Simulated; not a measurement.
# InSe: moving one atom along a line

The task, for InSe: map the energy as atom 1 (In) is pushed off its site.

Method: DFT PBE, scalar-relativistic, plane waves, PAW.

## 1. The structure to begin with

Symmetry: P6_3/mmc, No. 194, hexagonal system. The conventional cell has a = 4.050 Å, b = 4.050 Å, c = 16.930 Å, α = 90.00°, β = 90.00°, γ = 120.00°. In (site symmetry 3m) has 3 Se at 2.52 Å in its first shell of neighbours. Around Se (site symmetry 3m) lie 3 In at 2.52 Å.

As a file:

```cif
data_structure
_symmetry_space_group_name_H-M 'P6_3/mmc'
_symmetry_Int_Tables_number 194
_cell_length_a 4.0500
_cell_length_b 4.0500
_cell_length_c 16.9300
_cell_angle_alpha 90.000
_cell_angle_beta 90.000
_cell_angle_gamma 120.000
_cell_volume 240.49
loop_
_atom_site_label
_atom_site_type_symbol
_atom_site_symmetry_multiplicity
_atom_site_Wyckoff_symbol
_atom_site_fract_x
_atom_site_fract_y
_atom_site_fract_z
_atom_site_occupancy
In1 In 4 f 0.33333 0.66667 0.15700 1
Se1 Se 4 f 0.33333 0.66667 0.60200 1
```

The cell is taken as given, not relaxed at this level.

## 2. The reference cell

Reference values: F = -44269.9842 eV; pressure 7.57 GPa; largest force 2.880 eV/Å; gap on the mesh none (metal). It was computed beforehand with the settings of the runs below.

## 3. The scan: moving one atom along a line

Atom 1 (In) is moved by x along the Cartesian unit vector (-0.805, -0.465, -0.370); the cell and all other atoms stay fixed. Forces below are components along that vector, summed over the moved atoms. In a periodic cell its images move with it.

## 4. At x = -0.200 Å

input.yaml

```yaml
crystal:
  lattice:
    - [4.0499987506, 0.0, 0.0]
    - [-2.0249993753, 3.5074018033, 0.0]
    - [0.0, 0.0, 16.93]
  atoms:
    - { symbol: In, position: [0.3863095939, 0.693154797, 0.1613705415] }
    - { symbol: In, position: [0.6666666667, 0.3333333333, 0.657] }
    - { symbol: In, position: [0.3333333333, 0.6666666667, 0.343] }
    - { symbol: In, position: [0.6666666667, 0.3333333333, 0.843] }
    - { symbol: Se, position: [0.3333333333, 0.6666666667, 0.602] }
    - { symbol: Se, position: [0.6666666667, 0.3333333333, 0.102] }
    - { symbol: Se, position: [0.3333333333, 0.6666666667, 0.898] }
    - { symbol: Se, position: [0.6666666667, 0.3333333333, 0.398] }
basis:
  ecutwfc: 420
kpoints:
  mp_grid: { grid: [12, 12, 4] }
hamiltonian:
  xc: pbe
scf:
  occupations: { method: gaussian, width: 0.15 }
output:
  forces: true
  stress: true
  eigenvalues: true
```

On the command line:

```
$ dft run input.yaml --threads 2 --pin off --max-ram 5120MiB --backend cpu --events-out ev --progress --plain --runs-dir out
```

Log, cut to the lines that bear on the results:

```text
Warning: RAYON_NUM_THREADS=2 ignored (pool sized by the plan → 2); use --threads N
[...]
Pseudopotentials: kind: paw
Pseudopotential: In, paw, valence charge 13, recommended cutoff 420 eV (normal), In.paw
Pseudopotential: Se, paw, valence charge 16, recommended cutoff 420 eV (normal), Se.paw
Functional definition: PBE
[...]
Crystal: 8 atoms, lattice volume = 240.490 Å³
Basis set: ecut = 420 eV, 4701 PW (Γ), exchange–correlation on 60×60×240 points (8 copies of the dense FFT grid, shifted against one another)
Bands: 70, of which v1, the nominal top of the filled ones, is band 58 counted from 1 (57 counted from 0)
Symmetry: 2 space group operations
Space group: Cm (ITA 8), of the structure as read, at distance tolerance 6.2e-5 Å
k-points: 164 of 576 (time reversal used)
[...]
SCF iter   1: F=—  HF=-44270.055388 eV  |F-HF|=—  |Δ(HF+E_count)|=         —  Δρ=1.98e-3  dr2=4.73e-2  ethr=1.77e-3  ⟨swp⟩=6.2  Hψ=45797  notcnv=0
[...]
SCF iter  13: F=-44270.047835 eV  HF=-44270.047836 eV  |F-HF|=6.99e-8  |Δ(HF+E_count)|=   2.25e-7  Δρ=2.71e-6  dr2=8.30e-8  ethr=8.62e-11  ⟨swp⟩=8.5  Hψ=59370  notcnv=0
[...]
SCF converged after 13 iterations
Free energy (F): -44270.047835 eV
[...]
E sigma→0 (E₀):  -44270.046808 eV
Entropy (-TS):   -0.002056 eV (-0.257 meV/atom)
Fermi energy:    7.447639 eV
[...]
--- Forces (eV/Å), atoms counted from 1 ---
  atom   1  In    -1.14569427    -0.66146690     2.65679567
  atom   2  In     0.00044398     0.00025633     2.89437679
  atom   3  In     0.02462218     0.01421562    -2.76471149
  atom   4  In    -0.00077081    -0.00044503    -2.87243949
  atom   5  Se     0.00027757     0.00016026    -2.01747464
  atom   6  Se     1.07891902     0.62291419    -1.90473350
  atom   7  Se     0.00261033     0.00150707     1.99869474
  atom   8  Se     0.03959923     0.02286262     2.00945897
[...]
--- Stress (GPa, compression-positive) ---
        9.549522      -0.943773      -0.570335
       -0.943773      10.639297      -0.329283
       -0.570335      -0.329283       2.139466
  P = ⅓ Tr σ = 7.4428 GPa (74.428 kbar)
--- Band table (eV; the first three rows and the last of 164) ---
[...]
```

It took 67 s on 2 threads of Intel Xeon 6975P-C (Granite Rapids), shared host; peak memory 1.9 GiB.

## 5. Point x = 0.133 Å

input.yaml: that of step 4 with these lines changed.

```diff
@@ -6,3 +6,3 @@
   atoms:
-    - { symbol: In, position: [0.3863095939, 0.693154797, 0.1613705415] }
+    - { symbol: In, position: [0.2980246556, 0.6490123278, 0.1540870341] }
     - { symbol: In, position: [0.6666666667, 0.3333333333, 0.657] }
```

On the command line:

```
$ dft run input.yaml --threads 2 --pin off --max-ram 5120MiB --backend cpu --events-out ev --progress --plain --runs-dir out
```

Log, cut to the lines that bear on the results:

```text
[...]
SCF converged after 8 iterations
Free energy (F): -44269.741703 eV
[...]
E sigma→0 (E₀):  -44269.740138 eV
Entropy (-TS):   -0.003130 eV (-0.391 meV/atom)
Fermi energy:    7.473295 eV
[...]
--- Forces (eV/Å), atoms counted from 1 ---
  atom   1  In     1.38349295     0.79876003     3.28968224
  atom   2  In    -0.00028275    -0.00016324     2.87134665
  atom   3  In    -0.01806521    -0.01042996    -2.94430465
  atom   4  In     0.00044205     0.00025521    -2.88524809
  atom   5  Se    -0.00016660    -0.00009619    -2.00122651
  atom   6  Se    -1.34052993    -0.77395531    -2.35146135
  atom   7  Se    -0.00152567    -0.00088085     2.01211940
  atom   8  Se    -0.02335119    -0.01348182     2.00902084
[...]
--- Stress (GPa, compression-positive) ---
       11.606909       0.944256       0.687058
        0.944256      10.516576       0.396673
        0.687058       0.396673       1.787023
  P = ⅓ Tr σ = 7.9702 GPa (79.702 kbar)
--- Band table (eV; the first three rows and the last of 164) ---
[...]
```

It took 48 s on 2 threads of Intel Xeon 6975P-C (Granite Rapids), shared host; peak memory 1.9 GiB.

## 6. At x = -0.067 Å

input.yaml: that of step 5 with these lines changed.

```diff
@@ -6,3 +6,3 @@
   atoms:
-    - { symbol: In, position: [0.2980246556, 0.6490123278, 0.1540870341] }
+    - { symbol: In, position: [0.3510009162, 0.6755004581, 0.1584575756] }
     - { symbol: In, position: [0.6666666667, 0.3333333333, 0.657] }
```

On the command line:

```
$ dft run input.yaml --threads 2 --pin off --max-ram 5120MiB --backend cpu --events-out ev --progress --plain --runs-dir out
```

Log, cut to the lines that bear on the results:

```text
Warning: RAYON_NUM_THREADS=2 ignored (pool sized by the plan → 2); use --threads N
[...]
Pseudopotentials: kind: paw
Pseudopotential: In, paw, valence charge 13, recommended cutoff 420 eV (normal), In.paw
Pseudopotential: Se, paw, valence charge 16, recommended cutoff 420 eV (normal), Se.paw
Functional definition: PBE
[...]
Crystal: 8 atoms, lattice volume = 240.490 Å³
Basis set: ecut = 420 eV, 4701 PW (Γ), exchange–correlation on 60×60×240 points (8 copies of the dense FFT grid, shifted against one another)
Bands: 70, of which v1, the nominal top of the filled ones, is band 58 counted from 1 (57 counted from 0)
Symmetry: 2 space group operations
Space group: Cm (ITA 8), of the structure as read, at distance tolerance 6.2e-5 Å
k-points: 164 of 576 (time reversal used)
[...]
SCF converged after 9 iterations
Free energy (F): -44270.035724 eV
[...]
E sigma→0 (E₀):  -44270.034514 eV
Entropy (-TS):   -0.002420 eV (-0.303 meV/atom)
Fermi energy:    7.458435 eV
[...]
--- Forces (eV/Å), atoms counted from 1 ---
  atom   1  In    -0.48579995    -0.28047673     2.76626382
  atom   2  In     0.00014802     0.00008546     2.88505111
  atom   3  In     0.00853516     0.00492778    -2.84398791
  atom   4  In    -0.00025061    -0.00014469    -2.87775000
  atom   5  Se     0.00008901     0.00005139    -2.01051249
  atom   6  Se     0.46373635     0.26773831    -1.93058534
  atom   7  Se     0.00084579     0.00048832     2.00439156
  atom   8  Se     0.01269616     0.00733013     2.00712494
[...]
--- Stress (GPa, compression-positive) ---
       10.063928      -0.366875      -0.244510
       -0.366875      10.487558      -0.141168
       -0.244510      -0.141168       1.892449
  P = ⅓ Tr σ = 7.4813 GPa (74.813 kbar)
--- Band table (eV; the first three rows and the last of 164) ---
[...]
```

It took 51 s on 2 threads of Intel Xeon 6975P-C (Granite Rapids), shared host; peak memory 1.9 GiB.

## 7. x = 0.200 Å

input.yaml: that of step 6 with these lines changed.

```diff
@@ -6,3 +6,3 @@
   atoms:
-    - { symbol: In, position: [0.3510009162, 0.6755004581, 0.1584575756] }
+    - { symbol: In, position: [0.2803570727, 0.6401785364, 0.1526294585] }
     - { symbol: In, position: [0.6666666667, 0.3333333333, 0.657] }
```

On the command line:

```
$ dft run input.yaml --threads 2 --pin off --max-ram 5120MiB --backend cpu --events-out ev --progress --plain --runs-dir out
```

Log, cut to the lines that bear on the results:

```text
Warning: RAYON_NUM_THREADS=2 ignored (pool sized by the plan → 2); use --threads N
[...]
Pseudopotentials: kind: paw
Pseudopotential: In, paw, valence charge 13, recommended cutoff 420 eV (normal), In.paw
Pseudopotential: Se, paw, valence charge 16, recommended cutoff 420 eV (normal), Se.paw
Functional definition: PBE
[...]
Crystal: 8 atoms, lattice volume = 240.490 Å³
Basis set: ecut = 420 eV, 4701 PW (Γ), exchange–correlation on 60×60×240 points (8 copies of the dense FFT grid, shifted against one another)
Bands: 70, of which v1, the nominal top of the filled ones, is band 58 counted from 1 (57 counted from 0)
Symmetry: 2 space group operations
Space group: Cm (ITA 8), of the structure as read, at distance tolerance 6.2e-5 Å
k-points: 164 of 576 (time reversal used)
[...]
SCF converged after 8 iterations
Free energy (F): -44269.524682 eV
[...]
E sigma→0 (E₀):  -44269.522982 eV
Entropy (-TS):   -0.003400 eV (-0.425 meV/atom)
Fermi energy:    7.477599 eV
[...]
--- Forces (eV/Å), atoms counted from 1 ---
  atom   1  In     2.34049084     1.35128302     3.61750258
  atom   2  In    -0.00041027    -0.00023687     2.86716768
  atom   3  In    -0.02756271    -0.01591334    -2.97118232
  atom   4  In     0.00061971     0.00035779    -2.88742675
  atom   5  Se    -0.00024491    -0.00014140    -1.99861667
  atom   6  Se    -2.27691284    -1.31457624    -2.65203944
  atom   7  Se    -0.00215782    -0.00124582     2.01399726
  atom   8  Se    -0.03379470    -0.01951138     2.01055590
[...]
--- Stress (GPa, compression-positive) ---
       12.449842       1.554866       1.150627
        1.554866      10.654438       0.664315
        1.150627       0.664315       1.849061
  P = ⅓ Tr σ = 8.3178 GPa (83.178 kbar)
--- Band table (eV; the first three rows and the last of 164) ---
[...]
```

Run time: 49 s. Hardware: 2 threads of Intel Xeon 6975P-C (Granite Rapids), shared host; peak memory 1.9 GiB.

## 8. At x = -0.133 Å

input.yaml: that of step 7 with these lines changed.

```diff
@@ -6,3 +6,3 @@
   atoms:
-    - { symbol: In, position: [0.2803570727, 0.6401785364, 0.1526294585] }
+    - { symbol: In, position: [0.368642011, 0.6843210055, 0.1599129659] }
     - { symbol: In, position: [0.6666666667, 0.3333333333, 0.657] }
```

On the command line:

```
$ dft run input.yaml --threads 2 --pin off --max-ram 5120MiB --backend cpu --events-out ev --progress --plain --runs-dir out
```

Log, cut to the lines that bear on the results:

```text
Warning: RAYON_NUM_THREADS=2 ignored (pool sized by the plan → 2); use --threads N
[...]
Pseudopotentials: kind: paw
Pseudopotential: In, paw, valence charge 13, recommended cutoff 420 eV (normal), In.paw
Pseudopotential: Se, paw, valence charge 16, recommended cutoff 420 eV (normal), Se.paw
Functional definition: PBE
[...]
Crystal: 8 atoms, lattice volume = 240.490 Å³
Basis set: ecut = 420 eV, 4701 PW (Γ), exchange–correlation on 60×60×240 points (8 copies of the dense FFT grid, shifted against one another)
Bands: 70, of which v1, the nominal top of the filled ones, is band 58 counted from 1 (57 counted from 0)
Symmetry: 2 space group operations
Space group: Cm (ITA 8), of the structure as read, at distance tolerance 6.2e-5 Å
k-points: 164 of 576 (time reversal used)
[...]
SCF converged after 8 iterations
Free energy (F): -44270.054193 eV
[...]
E sigma→0 (E₀):  -44270.053080 eV
Entropy (-TS):   -0.002226 eV (-0.278 meV/atom)
Fermi energy:    7.453107 eV
[...]
--- Forces (eV/Å), atoms counted from 1 ---
  atom   1  In    -0.86195924    -0.49765240     2.69549057
  atom   2  In     0.00029660     0.00017124     2.88965622
  atom   3  In     0.01672320     0.00965515    -2.80544233
  atom   4  In    -0.00050947    -0.00029414    -2.87504764
  atom   5  Se     0.00018166     0.00010488    -2.01379957
  atom   6  Se     0.81762516     0.47205610    -1.90017765
  atom   7  Se     0.00171973     0.00099288     2.00145209
  atom   8  Se     0.02591315     0.01496096     2.00796664
[...]
--- Stress (GPa, compression-positive) ---
        9.771463      -0.678453      -0.432558
       -0.678453      10.554873      -0.249738
       -0.432558      -0.249738       2.002255
  P = ⅓ Tr σ = 7.4429 GPa (74.429 kbar)
--- Band table (eV; the first three rows and the last of 164) ---
[...]
```

Wall time 49 s (2 threads of Intel Xeon 6975P-C (Granite Rapids), shared host); peak memory 1.9 GiB.

(Part 1 of 2 ends here.)
